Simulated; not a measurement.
**GeH₂+ (doublet): correlated methods under varied settings**

Aim: run GeH₂+ (doublet) at one geometry under a spread of methods and options, and see what each costs and gives.

The runs use an electronic-structure code, Gaussian basis; the settings change from run to run.

16 further runs of the same task are left out: 6 that didn't finish, 10 set aside as unsound or not needed.

**1. The geometry**

The geometry is a PBE0/def2-TZVP stationary point (not a proven minimum). No spin-orbit coupling is included. The filled d shell of Ge may be among the frozen orbitals whatever the setting's name suggests; the logs give the count.

3 atoms, charge 1, spin multiplicity 2.

Atoms are counted from 1 here; the program's logs count them from 0.

Bond lengths: Ge1–H2 1.552 Å, Ge1–H3 1.552 Å. Angles: H2–Ge1–H3 120.9°.

**2. MP2 on ROHF/aug-cc-pVDZ**

in.yaml reads:

```yaml
crystal:
  periodic: [false, false, false]
  atoms:
    - {symbol: Ge, position_ang: [0.000000, -0.020660, 0.000000]}
    - {symbol: H, position_ang: [0.000000, 0.744460, -1.349862]}
    - {symbol: H, position_ang: [0.000000, 0.744460, 1.349862]}
basis:
  gaussian: {orbitals: aug-cc-pVDZ}
total_charge: 1
magnetization: {spin_polarized: false, initial_magnetization: 1}
correlation: {method: mp2, electrons: outside_noble_gas}
scf: {lower_state_search: off}
output: {forces: true}
```

Started as:

```
$ dft run in.yaml --threads 1 --pin off --events-out ev --progress --plain --max-ram 2393MiB
```

What it wrote:

```text
Functional definition: HF
  name "HF"
  cite "Fock, Z. Phys. 61, 126 (1930) doi:10.1007/BF01340294"
  parent pbe
  exchange = exact_x
  correlation = 0
these checks for a lower state are left out or cut short: starts, cluster_reference, orbital_swaps, neighbouring_geometries, increment
576 factors; integrals over basis functions are off by at most 6.7e-4 eV
mean field evaluation 1: about -56494.5090 eV, gradient 7.0e0 eV
mean field evaluation 2: about -56494.5086 eV, gradient 7.0e0 eV
mean field evaluation 4: about -56494.9621 eV, gradient 5.1e-1 eV
mean field evaluation 8: about -56494.9659 eV, gradient 3.2e-4 eV
mean field -56494.96593245 eV, -2076.1517043544 hartree, gradient 1.6e-6 eV, S^2 0.750000; 0 other end points of the search recorded, 0 dependent functions left out
14 core orbitals not correlated: weight in the atoms' cores, before any rotation towards them, 1.000 or more for the frozen orbitals, at most 0.000 for the correlated occupied ones
reference -56494.96593245 eV, -2076.1517043544 hartree; 3, 2 occupied and 37, 38 virtual orbitals, 576 factors
second order -1.68260600 eV of doubles, -0.02976758 eV of singles
the calculation of the forces begins
Total energy: -56496.67830603 eV, -2076.2146329228 hartree
Atom 0 at     0.000000    -0.020660     0.000000 Å, force     0.000000     0.129475     0.000000 eV/Å
Atom 1 at     0.000000     0.744460    -1.349862 Å, force     0.000000    -0.064737     0.110970 eV/Å
Atom 2 at     0.000000     0.744460     1.349862 Å, force    -0.000000    -0.064737    -0.110970 eV/Å
Dipole moment:    -0.000000     0.049656    -0.000000 e Å
Checks for a lower state left out: starts, cluster_reference, orbital_swaps, neighbouring_geometries, increment
```

Wall time 1.1 s (1 thread of Arm Neoverse V1, shared host).

**3. CCSD on UHF/def2-SVP**

in.yaml reads:

```yaml
crystal:
  periodic: [false, false, false]
  atoms:
    - {symbol: Ge, position_ang: [0.000000, -0.020660, 0.000000]}
    - {symbol: H, position_ang: [0.000000, 0.744460, -1.349862]}
    - {symbol: H, position_ang: [0.000000, 0.744460, 1.349862]}
basis:
  gaussian: {orbitals: def2-SVP}
total_charge: 1
magnetization: {spin_polarized: true, initial_magnetization: 1}
correlation: {method: ccsd, electrons: outside_noble_gas}
output: {forces: true}
```

Same command.

What it wrote:

```text
Functional definition: HF
  name "HF"
  cite "Fock, Z. Phys. 61, 126 (1930) doi:10.1007/BF01340294"
  parent pbe
  exchange = exact_x
  correlation = 0
418 factors; integrals over basis functions are off by at most 1.3e-3 eV
mean field evaluation 1: about -56488.2097 eV, gradient 6.4e0 eV
mean field evaluation 2: about -56488.2096 eV, gradient 6.3e0 eV
mean field evaluation 4: about -56488.6588 eV, gradient 8.5e-1 eV
mean field evaluation 8: about -56488.6666 eV, gradient 3.7e-3 eV
mean field evaluation 16: about -56488.6669 eV, gradient 3.7e-2 eV
mean field evaluation 32: about -56486.5156 eV, gradient 1.2e-1 eV
mean field -56488.66663309 eV, -2075.9202093726 hartree, gradient 4.7e-6 eV, S^2 0.756609; 2 other end points of the search recorded, 0 dependent functions left out
determinant -56488.66663309 eV, -2075.9202093726 hartree, with singles and doubles -56490.84472410 eV, -2076.0002527410 hartree
determinant -56486.51557115 eV, -2075.8411593043 hartree, with singles and doubles -56488.93214160 eV, -2075.9299666305 hartree
14 core orbitals not correlated: weight in the atoms' cores, before any rotation towards them, 1.000 or more for the frozen orbitals, at most 0.000 for the correlated occupied ones
reference -56488.66663309 eV, -2075.9202093726 hartree; 3, 2 occupied and 25, 26 virtual orbitals, 418 factors
second order -1.63037208 eV of doubles, -0.00000000 eV of singles
cycle   1  -2.16263186 eV  change   -7.7e-2 eV  update   1.3e-2
cycle   2  -2.16680079 eV  change   -4.2e-3 eV  update   4.0e-3
cycle   3  -2.16915138 eV  change   -2.4e-3 eV  update   1.2e-3
cycle   4  -2.16976967 eV  change   -6.2e-4 eV  update   3.5e-4
cycle   5  -2.16994447 eV  change   -1.7e-4 eV  update   1.3e-4
cycle   6  -2.16999143 eV  change   -4.7e-5 eV  update   4.4e-5
cycle   7  -2.16999147 eV  change   -4.6e-8 eV  update   1.3e-5
cycle   8  -2.16998912 eV  change    2.4e-6 eV  update   4.1e-6
cycle   9  -2.16998846 eV  change    6.6e-7 eV  update   1.6e-6
cycle  10  -2.16998868 eV  change   -2.2e-7 eV  update   5.1e-7
the calculation of the forces begins
Total energy: -56490.83662177 eV, -2075.9999549856 hartree
Atom 0 at     0.000000    -0.020660     0.000000 Å, force    -0.000000     0.055713     0.000000 eV/Å
Atom 1 at     0.000000     0.744460    -1.349862 Å, force    -0.000000    -0.027856     0.055457 eV/Å
Atom 2 at     0.000000     0.744460     1.349862 Å, force     0.000000    -0.027856    -0.055457 eV/Å
Dipole moment:     0.000000     0.057284     0.000000 e Å
```

Run time: 1.4 s. Hardware: 1 thread of Arm Neoverse V1, shared host.

From the report: ⟨S²⟩ of the determinant 0.757 (pure doublet: 0.75); correlation -2.1700 eV; T1 0.014; largest double amplitude 0.06.

**4. CCSDT on UHF/6-31G**

in.yaml: that of step 3 with these lines changed.

```diff
@@ -7,6 +7,6 @@
 basis:
-  gaussian: {orbitals: def2-SVP}
+  gaussian: {orbitals: 6-31G}
 total_charge: 1
 magnetization: {spin_polarized: true, initial_magnetization: 1}
-correlation: {method: ccsd, electrons: outside_noble_gas}
-output: {forces: true}
+correlation: {method: ccsdt, electrons: outside_noble_gas, diis_vectors: 12}
+accuracy: high
```

Same command.

What it wrote:

```text
Functional definition: HF
  name "HF"
  cite "Fock, Z. Phys. 61, 126 (1930) doi:10.1007/BF01340294"
  parent pbe
  exchange = exact_x
  correlation = 0
514 factors; integrals over basis functions are off by at most 3.7e-9 eV
mean field evaluation 1: about -56485.9937 eV, gradient 5.3e0 eV
mean field evaluation 2: about -56486.0188 eV, gradient 5.4e0 eV
mean field evaluation 4: about -56486.3658 eV, gradient 7.0e-1 eV
mean field evaluation 8: about -56486.3724 eV, gradient 2.7e-3 eV
mean field evaluation 16: about -56486.3651 eV, gradient 7.5e-1 eV
mean field evaluation 32: about -56484.3233 eV, gradient 4.9e-3 eV
mean field -56486.37236532 eV, -2075.8358965873 hartree, gradient 4.0e-8 eV, S^2 0.753123; 1 other end points of the search recorded, 0 dependent functions left out
determinant -56486.37236532 eV, -2075.8358965873 hartree, with singles and doubles -56487.73280846 eV, -2075.8858919504 hartree
determinant -56484.32327172 eV, -2075.7605937862 hartree, with singles and doubles -56485.90841801 eV, -2075.8188468379 hartree
14 core orbitals not correlated: weight in the atoms' cores, before any rotation towards them, 0.998 or more for the frozen orbitals, at most 0.001 for the correlated occupied ones
reference -56486.37236532 eV, -2075.8358965873 hartree; 3, 2 occupied and 16, 17 virtual orbitals, 514 factors
second order -0.94590886 eV of doubles, -0.00000000 eV of singles
cycle   1  -1.21067782 eV  change   -2.6e-1 eV  update   4.8e-2
cycle   2  -1.38680879 eV  change   -1.8e-1 eV  update   2.3e-2
cycle   3  -1.39710665 eV  change   -1.0e-2 eV  update   5.6e-3
cycle   4  -1.39973419 eV  change   -2.6e-3 eV  update   1.8e-3
cycle   5  -1.39945862 eV  change    2.8e-4 eV  update   6.6e-4
cycle   6  -1.39935754 eV  change    1.0e-4 eV  update   2.3e-4
cycle   7  -1.39945058 eV  change   -9.3e-5 eV  update   6.7e-5
cycle   8  -1.39941277 eV  change    3.8e-5 eV  update   2.5e-5
cycle   9  -1.39940871 eV  change    4.1e-6 eV  update   1.0e-5
cycle  10  -1.39941676 eV  change   -8.1e-6 eV  update   2.6e-6
cycle  11  -1.39941480 eV  change    2.0e-6 eV  update   7.9e-7
cycle  12  -1.39941453 eV  change    2.7e-7 eV  update   2.7e-7
cycle  13  -1.39941491 eV  change   -3.8e-7 eV  update   9.8e-8
cycle  14  -1.39941484 eV  change    7.3e-8 eV  update   3.2e-8
cycle  15  -1.39941482 eV  change    1.8e-8 eV  update   1.6e-8
cycle  16  -1.39941482 eV  change  -9.9e-10 eV  update   1.1e-8
cycle  17  -1.39941482 eV  change    3.9e-9 eV  update   4.6e-9
cycle  18  -1.39941482 eV  change   2.5e-10 eV  update   1.1e-9
cycle  19  -1.39941482 eV  change  -2.9e-10 eV  update  3.4e-10
Total energy: -56487.77178014 eV, -2075.8873241333 hartree
```

Wall time 1.6 s (1 thread of Arm Neoverse V1, shared host).

From the report: ⟨S²⟩ of the determinant 0.753 (pure doublet: 0.75); correlation -1.3994 eV; T1 0.011; largest double amplitude 0.07.

**5. CCSD on UHF/pcseg-2**

in.yaml: that of step 4 with these lines changed.

```diff
@@ -7,6 +7,6 @@
 basis:
-  gaussian: {orbitals: 6-31G}
+  gaussian: {orbitals: pcseg-2}
 total_charge: 1
 magnetization: {spin_polarized: true, initial_magnetization: 1}
-correlation: {method: ccsdt, electrons: outside_noble_gas, diis_vectors: 12}
-accuracy: high
+correlation: {method: ccsd, electrons: outside_noble_gas}
+scf: {lower_state_search: off}
```

The command is unchanged.

What it wrote:

```text
Functional definition: HF
  name "HF"
  cite "Fock, Z. Phys. 61, 126 (1930) doi:10.1007/BF01340294"
  parent pbe
  exchange = exact_x
  correlation = 0
these checks for a lower state are left out or cut short: stability, starts, cluster_reference, orbital_swaps, neighbouring_geometries, increment
447 factors; integrals over basis functions are off by at most 9.8e-4 eV
mean field evaluation 1: about -56495.6639 eV, gradient 6.9e0 eV
mean field evaluation 2: about -56495.6634 eV, gradient 6.9e0 eV
mean field evaluation 4: about -56496.1939 eV, gradient 8.3e-1 eV
mean field evaluation 8: about -56496.2031 eV, gradient 1.1e-3 eV
mean field -56496.20312961 eV, -2076.1971705114 hartree, gradient 1.0e-6 eV, S^2 0.757924; 0 other end points of the search recorded, 0 dependent functions left out
14 core orbitals not correlated: weight in the atoms' cores, before any rotation towards them, 1.000 or more for the frozen orbitals, at most 0.000 for the correlated occupied ones
reference -56496.20312961 eV, -2076.1971705114 hartree; 3, 2 occupied and 54, 55 virtual orbitals, 447 factors
second order -1.96644009 eV of doubles, -0.00000000 eV of singles
cycle   1  -2.32321419 eV  change   -3.6e-1 eV  update   4.9e-2
cycle   2  -2.48760853 eV  change   -1.6e-1 eV  update   2.0e-2
cycle   3  -2.49391626 eV  change   -6.3e-3 eV  update   5.6e-3
cycle   4  -2.49499377 eV  change   -1.1e-3 eV  update   1.8e-3
cycle   5  -2.49499723 eV  change   -3.5e-6 eV  update   7.1e-4
cycle   6  -2.49497261 eV  change    2.5e-5 eV  update   2.2e-4
cycle   7  -2.49506504 eV  change   -9.2e-5 eV  update   7.4e-5
cycle   8  -2.49505941 eV  change    5.6e-6 eV  update   2.5e-5
cycle   9  -2.49504947 eV  change    9.9e-6 eV  update   9.3e-6
cycle  10  -2.49505333 eV  change   -3.9e-6 eV  update   3.2e-6
Total energy: -56498.69818294 eV, -2076.2888620300 hartree
Checks for a lower state left out: stability, starts, cluster_reference, orbital_swaps, neighbouring_geometries, increment
```

Run time: 1.1 s. Hardware: 1 thread of Arm Neoverse V1, shared host.

From the report: ⟨S²⟩ of the determinant 0.758 (pure doublet: 0.75); correlation -2.4951 eV; T1 0.014; largest double amplitude 0.05.

**6. CCSDT on UHF/aug-cc-pVDZ**

in.yaml: that of step 5 with these lines changed.

```diff
@@ -7,6 +7,6 @@
 basis:
-  gaussian: {orbitals: pcseg-2}
+  gaussian: {orbitals: aug-cc-pVDZ}
 total_charge: 1
 magnetization: {spin_polarized: true, initial_magnetization: 1}
-correlation: {method: ccsd, electrons: outside_noble_gas}
-scf: {lower_state_search: off}
+correlation: {method: ccsdt, electrons: outside_noble_gas}
+scf: {omitted_lower_state_checks: [cluster_reference]}
```

Same command.

What it wrote:

```text
Functional definition: HF
  name "HF"
  cite "Fock, Z. Phys. 61, 126 (1930) doi:10.1007/BF01340294"
  parent pbe
  exchange = exact_x
  correlation = 0
these checks for a lower state are left out or cut short: cluster_reference
937 factors; integrals over basis functions are off by at most 1.1e-7 eV
mean field evaluation 1: about -56494.5151 eV, gradient 6.2e0 eV
mean field evaluation 2: about -56494.5154 eV, gradient 6.2e0 eV
mean field evaluation 4: about -56495.0204 eV, gradient 4.8e-1 eV
mean field evaluation 8: about -56495.0257 eV, gradient 5.8e-4 eV
mean field -56495.02567017 eV, -2076.1538996750 hartree, gradient 1.4e-6 eV, S^2 0.757571; 0 other end points of the search recorded, 0 dependent functions left out
14 core orbitals not correlated: weight in the atoms' cores, before any rotation towards them, 1.000 or more for the frozen orbitals, at most 0.000 for the correlated occupied ones
reference -56495.02567017 eV, -2076.1538996750 hartree; 3, 2 occupied and 37, 38 virtual orbitals, 937 factors
second order -1.66275433 eV of doubles, -0.00000000 eV of singles
cycle   1  -2.04243137 eV  change   -3.8e-1 eV  update   5.3e-2
cycle   2  -2.25632737 eV  change   -2.1e-1 eV  update   2.4e-2
cycle   3  -2.27188175 eV  change   -1.6e-2 eV  update   7.4e-3
cycle   4  -2.27593608 eV  change   -4.1e-3 eV  update   2.8e-3
cycle   5  -2.27551498 eV  change    4.2e-4 eV  update   1.1e-3
cycle   6  -2.27540501 eV  change    1.1e-4 eV  update   3.7e-4
cycle   7  -2.27558781 eV  change   -1.8e-4 eV  update   1.3e-4
cycle   8  -2.27559249 eV  change   -4.7e-6 eV  update   4.5e-5
cycle   9  -2.27556608 eV  change    2.6e-5 eV  update   1.7e-5
cycle  10  -2.27556979 eV  change   -3.7e-6 eV  update   6.9e-6
cycle  11  -2.27557082 eV  change   -1.0e-6 eV  update   2.5e-6
cycle  12  -2.27557080 eV  change    1.4e-8 eV  update   8.5e-7
cycle  13  -2.27557011 eV  change    6.9e-7 eV  update   3.4e-7
cycle  14  -2.27556992 eV  change    2.0e-7 eV  update   1.2e-7
Total energy: -56497.30124009 eV, -2076.2375253270 hartree
Checks for a lower state left out: cluster_reference
```

Wall time 4.6 s (1 thread of Arm Neoverse V1, shared host).

From the report: ⟨S²⟩ of the determinant 0.758 (pure doublet: 0.75); correlation -2.2756 eV; T1 0.015; largest double amplitude 0.06.

(Part 1 of 2 ends here.)
